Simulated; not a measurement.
# H on a two-dimensional sheet of SnO: a line through a two-coordinate scan

Aim: follow the energy of H on a two-dimensional sheet of SnO (4 atoms of substrate and one adsorbate in a 1 × 1 cell) along one coordinate, position of H5 along the second surface vector, from above Sn4, with the other held at position of H5 along the first surface vector, from above Sn4 = 0.000.

Program: an electronic-structure code. Level of theory: DFT PBE+D3(BJ), scalar-relativistic, plane waves, PAW. These are calculated values, not measurements.

2 further runs of the same task are left out: 2 set aside as unsound or not needed.

## (1) The structure to begin with

Symmetry: P4mm, No. 99, tetragonal system. The conventional cell has a = 3.820 Å, b = 3.820 Å, c = 19.463 Å, α = 90.00°, β = 90.00°, γ = 90.00°. Around Sn (site symmetry 4mm) lie 4 O at 2.25 Å. Around O (site symmetry 2mm) lie 4 Sn at 2.25 Å. Around Sn (site symmetry 4mm) lie 4 O at 2.25 Å and 1 H at 2.50 Å. H (site symmetry 4mm) has 1 Sn at 2.50 Å as nearest neighbours.

Structure file:

```cif
data_structure
_symmetry_space_group_name_H-M 'P 1'
_symmetry_Int_Tables_number 1
_cell_length_a 3.8202
_cell_length_b 3.8202
_cell_length_c 19.4630
_cell_angle_alpha 90.000
_cell_angle_beta 90.000
_cell_angle_gamma 90.000
_cell_volume 284.04
loop_
_atom_site_label
_atom_site_type_symbol
_atom_site_fract_x
_atom_site_fract_y
_atom_site_fract_z
_atom_site_occupancy
Sn1 Sn 0.75000 0.25000 0.20552 1
O1 O 0.25000 0.25000 0.26622 1
O2 O 0.75000 0.75000 0.26622 1
Sn2 Sn 0.25000 0.75000 0.32693 1
H1 H 0.25000 0.75000 0.45538 1
```

This is the geometry of the first run shown, built on a cell relaxed beforehand with the same method.

## (2) Plan of the line

Atoms count from 1 in the order of the input.

H is moved over the surface cell at a fixed height above a rigid substrate; the origin of the map has the adsorbate above Sn4; the height is held at 2.50 Å.

First coordinate, position of H5 along the first surface vector, from above Sn4: 8 values from 0.000 to 0.875, periodic. Second coordinate, position of H5 along the second surface vector, from above Sn4: 8 values from 0.000 to 0.875, periodic.

Nothing else is relaxed. Points are written as (first, second).

The two vectors of the plane (Å): (3.820, 0.000, 0.000); (0.000, 3.820, 0.000).

## (3) Point (0/8, 0/8) of the map's two axes

A dipole layer in the vacuum cancels the field that periodic copies would set up if the slab's two faces differ.

input.yaml reads:

```yaml
crystal:
  lattice:
    - [3.8201629938, 0.0, 0.0]
    - [0.0, 3.8201629938, 0.0]
    - [0.0, 0.0, 19.4630415395]
  atoms:
    - { symbol: Sn, position: [0.75, 0.25, 0.205517724] }
    - { symbol: O, position: [0.25, 0.25, 0.2662235889] }
    - { symbol: O, position: [0.75, 0.75, 0.2662235889] }
    - { symbol: Sn, position: [0.25, 0.75, 0.3269294538] }
    - { symbol: H, position: [0.25, 0.75, 0.4553780313], spin: 1.0 }
basis:
  ecutwfc: 420
kpoints:
  mp_grid: { grid: [7, 7, 1] }
hamiltonian:
  xc: pbe
  pseudopotentials: { kind: paw, paw: { folder: soft_1 } }
  dispersion: d3bj
scf:
  occupations: { method: gaussian, width: 0.05 }
output:
  forces: true
  eigenvalues: true
  populations: true
magnetization:
  spin_polarized: true
efield:
  axis: 3
  dipole_correction: true
  ramp_width: 0.04
```

Launch:

```console
> dft run input.yaml --threads 1 --pin off --max-ram 3072MiB --backend cpu --events-out ev --progress --plain --runs-dir out
```

Output:

```text
Warning: RAYON_NUM_THREADS=1 ignored (pool sized by the plan → 1); use --threads N
Engine: dft, aarch64-unknown-linux-gnu
Pseudopotentials: kind: paw
Pseudopotential: Sn, paw, valence charge 14, recommended cutoff 420 eV (normal), <dir>
Pseudopotential: O, paw, valence charge 6, recommended cutoff 420 eV (normal), <dir>
Pseudopotential: H, paw, valence charge 1, recommended cutoff 420 eV (normal), <dir>
Functional definition: PBE
  parameter kappa = 0.804
  parameter beta = 0.06672455060314922
  exchange = pbe_x(kappa = kappa, mu = beta*pi^2/3)
  correlation = pbe_c(beta = beta)
Crystal: 5 atoms, lattice volume = 284.037 Å³
Basis set: ecut = 420 eV, 5561 PW (Γ), exchange–correlation on 54×54×270 points (8 copies of the dense FFT grid, shifted against one another)
Bands: 26, of which v1, the nominal top of the filled ones, is band 21 counted from 1 (20 counted from 0)
Symmetry: 8 space group operations
k-points: 10 of 49
Non-local potential: Sn, projectors of the file, l = 0: 2, l = 1: 2, l = 2: 2, l = 3: 1
Non-local potential: O, projectors of the file, l = 0: 2, l = 1: 2, l = 2: 1
Non-local potential: H, projectors of the file, l = 0: 2, l = 1: 1
PAW form: soft (Blöchl's): semilocal exchange-correlation on the pseudo side does not see the compensation charge
PAW one-centre angular grid: Sn, 590 points (default); XC on 64 Gauss nodes
PAW one-centre angular grid: O, 110 points (default); XC on 64 Gauss nodes
PAW one-centre angular grid: H, 110 points (default); XC on 64 Gauss nodes
Initial density: superposition of atomic densities (neutral atoms: chi_scale 0, normalization atom)
Starting moments: Σ|m| = 1 μB on 1 of 5 sites
Initial wavefunctions: pseudopotential atomic-orbital guess
Functional: x = pbe(κ = 0.804, μ = 0.2195149727645171), c = pbe(β = 0.06672455060314922)
SCF iter   1: F=—  HF=-13201.692083 eV  |F-HF|=—  |Δ(HF+E_count)|=         —  Δρ=3.59e-2 (↑3.59e-2 ↓3.42e-2)  dr2=1.65e1  dr2_m=9.76e-3  M=1.000 μB ∫|m|=1.028 μB  β_m=0.30  ethr=3.10e-3  p=-0.000 e·Å  D=-1.87e-6 V/Å  ΔV_dip=0.00 eV  dr2_dipole=9.56e-4  V_vac-E_F(+/−)=5.59/5.59 eV  ⟨swp⟩=7.1  Hψ=2523  notcnv=0
efield: sawtooth ramp at fractional position 0.8104 (placed from the atoms, in the widest stretch of the axis that holds none; the zero of the levels goes with the place), width 0.0400; the density the first Hamiltonian is built on has a dipole p = -0.000 e·Å; the dipole correction subtracts the counter field D = -1.87e-6 V/Å, which shifts the + side's vacuum level by +0.00 eV against the − side's; the planar-averaged density in the ramp window peaks in size at 3.5e-6 e/Å³
preconditioner: auto → Resta (q_TF=auto, 1.976 Å⁻¹)  ε∞=1.6  [insulator: Δε(μ)=1.496 eV  Ē_g=18.174 eV  σ=0.050 eV  W_gap=1.00  n_scr=40 (ndim 8)  ℏωp=14.1 eV  f_vac=0.621  D(μ)=0.00/eV (n_scr^D=0)  ε∞_Penn≈1.6  vacuum switching on, ρ_ref=2.4e-2 e/Å³]
spin=Collinear: Resta preconditioning applied to the charge; magnetization (m = ρ↑ − ρ↓) channel mixes plain (no charge-response kernel on spin).
SCF iter   2: F=—  HF=-13197.862174 eV  |F-HF|=—  |Δ(HF+E_count)|=    3.83e0  Δρ=1.03e-2 (↑9.00e-3 ↓1.03e-2)  dr2=9.13e-1  dr2_m=1.41e-2  M=1.000 μB ∫|m|=1.037 μB  β_m=0.30  ethr=3.10e-3  p=-0.014 e·Å  D=-9.11e-3 V/Å  ΔV_dip=0.18 eV  dr2_dipole=3.25e-2  V_vac-E_F(+/−)=4.58/4.40 eV  ⟨swp⟩=4.5  Hψ=1366  notcnv=0  defer=28  κ⁻¹=1.0e0(r=1)
SCF iter   3: F=—  HF=-13197.747369 eV  |F-HF|=—  |Δ(HF+E_count)|=   1.15e-1  Δρ=6.92e-3 (↑6.02e-3 ↓6.92e-3)  dr2=3.48e-1  dr2_m=5.97e-3  M=1.000 μB ∫|m|=1.038 μB  β_m=1.00  ethr=2.23e-3  p=-0.085 e·Å  D=-5.44e-2 V/Å  ΔV_dip=1.06 eV  dr2_dipole=2.92e-4  V_vac-E_F(+/−)=5.13/4.07 eV  ⟨swp⟩=2.3  Hψ=751  notcnv=0  defer=28  κ⁻¹=1.4e-2(r=2)
SCF iter   4: F=—  HF=-13197.710356 eV  |F-HF|=—  |Δ(HF+E_count)|=   3.70e-2  Δρ=3.14e-3 (↑2.81e-3 ↓3.14e-3)  dr2=5.68e-2  dr2_m=3.54e-4  M=1.000 μB ∫|m|=1.051 μB  β_m=1.00  ethr=8.48e-4  p=-0.105 e·Å  D=-6.68e-2 V/Å  ΔV_dip=1.30 eV  dr2_dipole=9.01e-4  V_vac-E_F(+/−)=5.32/4.02 eV  ⟨swp⟩=3.0  Hψ=858  notcnv=0  defer=29  κ⁻¹=3.2e-3(r=3)
SCF iter   5: F=—  HF=-13197.709404 eV  |F-HF|=—  |Δ(HF+E_count)|=   9.52e-4  Δρ=1.08e-3 (↑1.08e-3 ↓1.04e-3)  dr2=1.13e-2  dr2_m=9.80e-5  M=1.000 μB ∫|m|=1.052 μB  β_m=1.00  ethr=1.39e-4  p=-0.126 e·Å  D=-8.00e-2 V/Å  ΔV_dip=1.56 eV  dr2_dipole=4.01e-4  V_vac-E_F(+/−)=5.40/3.85 eV  ⟨swp⟩=2.2  Hψ=697  notcnv=0  defer=28  κ⁻¹=3.9e-4(r=4)
SCF iter   6: F=—  HF=-13197.710150 eV  |F-HF|=—  |Δ(HF+E_count)|=   7.46e-4  Δρ=2.94e-4 (↑2.78e-4 ↓2.94e-4)  dr2=1.16e-3  dr2_m=1.32e-5  M=1.000 μB ∫|m|=1.052 μB  β_m=0.30  ethr=2.77e-5  p=-0.116 e·Å  D=-7.39e-2 V/Å  ΔV_dip=1.44 eV  dr2_dipole=6.22e-5  V_vac-E_F(+/−)=5.31/3.87 eV  ⟨swp⟩=2.9  Hψ=927  notcnv=0  defer=28  κ⁻¹=3.4e-5(r=5)
SCF iter   7: F=—  HF=-13197.710562 eV  |F-HF|=—  |Δ(HF+E_count)|=   4.12e-4  Δρ=2.28e-4 (↑2.28e-4 ↓1.82e-4)  dr2=3.89e-4  dr2_m=3.99e-6  M=1.000 μB ∫|m|=1.052 μB  β_m=1.20  ethr=2.84e-6  p=-0.120 e·Å  D=-7.65e-2 V/Å  ΔV_dip=1.49 eV  dr2_dipole=3.73e-5  V_vac-E_F(+/−)=5.34/3.85 eV  ⟨swp⟩=2.4  Hψ=811  notcnv=0  defer=28
Mixer restart at iter 7: flushing history
spin-set hold released at iteration 7 (site moments contracting): the magnetisation degrees of freedom join the quasi-Newton model from the next iteration; the mixer history was flushed
SCF iter   8: F=—  HF=-13197.710644 eV  |F-HF|=—  |Δ(HF+E_count)|=   8.27e-5  Δρ=1.17e-4 (↑1.13e-4 ↓1.17e-4)  dr2=1.02e-4  dr2_m=1.86e-6  M=1.000 μB ∫|m|=1.053 μB  β_m=0.38  ethr=9.49e-7  p=-0.118 e·Å  D=-7.51e-2 V/Å  ΔV_dip=1.46 eV  dr2_dipole=1.86e-6  V_vac-E_F(+/−)=5.32/3.86 eV  ⟨swp⟩=2.0  Hψ=553  notcnv=0  defer=28
density mixer auto → msr1: gapped (density of states about μ 0.15 of a free-electron gas's, 40 screened modes)
SCF iter   9: F=—  HF=-13197.710740 eV  |F-HF|=—  |Δ(HF+E_count)|=   9.59e-5  Δρ=8.05e-5 (↑8.05e-5 ↓7.28e-5)  dr2=3.82e-5  dr2_m=1.54e-6  M=1.000 μB ∫|m|=1.053 μB  β_m=0.63  ethr=2.50e-7  p=-0.118 e·Å  D=-7.55e-2 V/Å  ΔV_dip=1.47 eV  dr2_dipole=2.61e-7  V_vac-E_F(+/−)=5.33/3.86 eV  ⟨swp⟩=2.0  Hψ=591  notcnv=0  defer=28
SCF iter  10: F=—  HF=-13197.710720 eV  |F-HF|=—  |Δ(HF+E_count)|=   2.01e-5  Δρ=1.86e-5 (↑9.97e-6 ↓1.86e-5)  dr2=1.39e-6  dr2_m=3.53e-7  M=1.000 μB ∫|m|=1.053 μB  β_m=0.66  ethr=9.32e-8  p=-0.119 e·Å  D=-7.55e-2 V/Å  ΔV_dip=1.47 eV  dr2_dipole=1.59e-7  V_vac-E_F(+/−)=5.33/3.86 eV  ⟨swp⟩=2.0  Hψ=710  notcnv=0  defer=28
SCF iter  11: F=—  HF=-13197.710721 eV  |F-HF|=—  |Δ(HF+E_count)|=   1.15e-6  Δρ=8.80e-6 (↑5.68e-6 ↓8.80e-6)  dr2=3.51e-7  dr2_m=9.80e-8  M=1.000 μB ∫|m|=1.053 μB  β_m=0.71  ethr=3.40e-9  p=-0.119 e·Å  D=-7.57e-2 V/Å  ΔV_dip=1.47 eV  dr2_dipole=5.18e-8  V_vac-E_F(+/−)=5.33/3.86 eV  ⟨swp⟩=3.1  Hψ=1055  notcnv=0  defer=28
SCF iter  12: F=—  HF=-13197.710721 eV  |F-HF|=—  |Δ(HF+E_count)|=   1.29e-7  Δρ=7.12e-6 (↑7.12e-6 ↓2.48e-6)  dr2=3.67e-7  dr2_m=1.92e-8  M=1.000 μB ∫|m|=1.053 μB  β_m=0.57  ethr=2.44e-10  p=-0.119 e·Å  D=-7.56e-2 V/Å  ΔV_dip=1.47 eV  dr2_dipole=5.10e-8  V_vac-E_F(+/−)=5.33/3.86 eV  ⟨swp⟩=13.9  Hψ=2804  notcnv=0
iter 13 did not close the SCF: its close was put off for a magnetic moment that had not settled (scf_convergence_deferred on its scf_iter line)
SCF iter  13: F=-13197.710721 eV  HF=-13197.710721 eV  |F-HF|=1.76e-9  |Δ(HF+E_count)|=   6.89e-8  Δρ=1.49e-6 (↑1.26e-6 ↓1.49e-6)  dr2=2.25e-9  dr2_m=4.59e-9  M=1.000 μB ∫|m|=1.053 μB  β_m=0.65  ethr=2.44e-10  p=-0.119 e·Å  D=-7.56e-2 V/Å  ΔV_dip=1.47 eV  dr2_dipole=3.84e-11  V_vac-E_F(+/−)=5.33/3.86 eV  ⟨swp⟩=4.1  Hψ=1955  notcnv=0
SCF iter  14: F=-13197.710721 eV  HF=-13197.710721 eV  |F-HF|=3.02e-10  |Δ(HF+E_count)|=   3.32e-9  Δρ=5.62e-7 (↑5.62e-7 ↓3.01e-7)  dr2=2.50e-10  dr2_m=4.40e-10  M=1.000 μB ∫|m|=1.053 μB  ethr=5.48e-12  p=-0.119 e·Å  D=-7.56e-2 V/Å  ΔV_dip=1.47 eV  dr2_dipole=5.19e-13  V_vac-E_F(+/−)=5.33/3.86 eV  ⟨swp⟩=1.9  Hψ=1646  notcnv=0
SCF 1 converged in 14 iterations: F = -13197.710721 eV  dr2 = 2.50e-10
SCF converged after 14 iterations
Magnetization: 1.0000 μB (21.0000 up, 20.0000 down)
Absolute magnetization: 1.0487 μB (∫|ρ↑−ρ↓|, with the PAW one-centre terms)
Spin contamination: 0.0049 ħ² per cell (⟨S²⟩ above its minimum at these occupations)
Per-site moments (μB) at R_I (Å): [(0.0020903494876071617, 0.9264645915075692), (0.05726501583093391, 0.9264645915075692), (0.05726501583093395, 0.9264645915075692), (0.06023122631358903, 0.9264645915075694), (0.6238184246468659, 1.0312499998235258)]
Free energy (F): -13197.710721 eV
Harris-Foulkes:  -13197.710721 eV  (|F-HF|=3.02e-10)
Internal energy: -13197.710721 eV  (E = F + TS)
E sigma→0 (E₀):  -13197.710721 eV
Fermi energy:    -0.853451 eV
Dipole field:    D = -0.075618 V/Å  (p = -0.118696 e·Å, saw-weighted, corrected)
Work function:   Φ+ = 5.3330 eV   Φ− = 3.8613 eV
Levels:          The Fermi level and band energies are counted from a zero that moves with the ramp; work functions are not
--- Per-component energies (eV) ---
  E_band       = -623.884883
  E_kinetic    = 682.850499
  E_local      = -23963.061737  (includes V_loc(G=0)·N_el)
  E_nonlocal   = 395.577654
  E_hartree    = 11674.223873
  E_xc         = -401.943204
  E_vxc        = -351.854824  (∫ρ·V_xc dr)
  E_paw        = -9063.598574  (= ΣΔE_a)
  E_vpaw       = -732.257820  (= ΣTr[D̂ρ^β])
  E_aug_tail   = 0.001336  (compensation charges beyond the density's cutoff)
  E_efield     = 0.004488  (sawtooth field / dipole correction)
  E_vefield    = -3.588048  (∫n·V_field dr)
  E_ewald      = 7478.833776
  E_disp       = -0.598830  (pairwise vdW)
  E_smearing   = -0.000000  (= −TS)
  E_closure    = 0.000000  (closes the sum)
  Σ components = -13197.710721   (vs F -13197.710721, Δ=0.00e0)
--- Forces (eV/Å), atoms counted from 1 ---
  atom   1  Sn     0.00000000     0.00000000     0.04380107
  atom   2  O     -0.00000000     0.00000000    -0.01749978
  atom   3  O      0.00000000    -0.00000000    -0.01749978
  atom   4  Sn     0.00000000     0.00000000     0.17106526
  atom   5  H     -0.00000000     0.00000000    -0.17986236
  max |Σ_I F_I| component: 4.41e-6 eV/Å
--- Band table (eV; the first three rows and the last of 20) ---
  k-point 0 ↑: bands = ["-22.9728", "-22.6107", "-22.5635", "-22.5635", "-22.5589", "-22.5246", "-22.5164", "-22.4881", "-22.4820", "-22.4820", "-21.0569", "-18.5675", "-9.3237", "-7.0422", "-7.0422", "-6.3201", "-4.4972", "-4.0684", "-4.0684", "-3.7773", "-1.6885", "0.8023", "1.8026", "2.9813", "3.2274", "3.2274"]
  k-point 1 ↑: bands = ["-22.9632", "-22.6106", "-22.5678", "-22.5631", "-22.5617", "-22.5492", "-22.5215", "-22.5100", "-22.4827", "-22.4730", "-20.8947", "-18.6624", "-9.2718", "-7.0400", "-6.9157", "-6.5154", "-4.7407", "-4.3013", "-4.2442", "-3.4951", "-1.5876", "1.2100", "2.1965", "2.4331", "3.2522", "3.4037"]
  k-point 2 ↑: bands = ["-22.9364", "-22.7023", "-22.5761", "-22.5688", "-22.5651", "-22.5600", "-22.5133", "-22.4932", "-22.4858", "-22.4690", "-20.4845", "-18.9478", "-9.0968", "-7.1979", "-6.8829", "-6.5527", "-5.1190", "-4.7159", "-4.4306", "-3.1941", "-1.4360", "1.4076", "1.7463", "2.5617", "3.3499", "3.8948"]
  k-point 9 ↓: bands = ["-22.8780", "-22.8638", "-22.5694", "-22.5379", "-22.5356", "-22.5047", "-22.4590", "-22.4567", "-22.4559", "-22.4261", "-19.4277", "-19.2977", "-9.7428", "-9.5991", "-6.3421", "-6.1109", "-3.5988", "-3.4463", "-3.3613", "-3.0085", "0.7454", "1.0076", "1.0973", "2.8131", "2.9469", "4.6154"]
--- Löwdin populations: 5 sites ---
  site symbol       q [e]    m [muB]
     0     Sn     13.1658     0.0170
     1      O      6.7646     0.0573
     2      O      6.7646     0.0573
     3     Sn     13.0862     0.0923
     4      H      1.0861     0.7692
  spilling = 0.003236 (of n_electrons = 41.000000)
```

Wall time 24 s (1 thread of Arm Neoverse V1, shared host); peak memory 0.45 GiB.

From the log: gap on the mesh 0.95 eV; ionisation potential 5.81 eV (top face), 4.34 eV (bottom face); electron affinity 4.86 eV (top face), 3.39 eV (bottom face); dipole along +c -0.119 e·Å per cell.

(Part 1 of 4 ends here.)
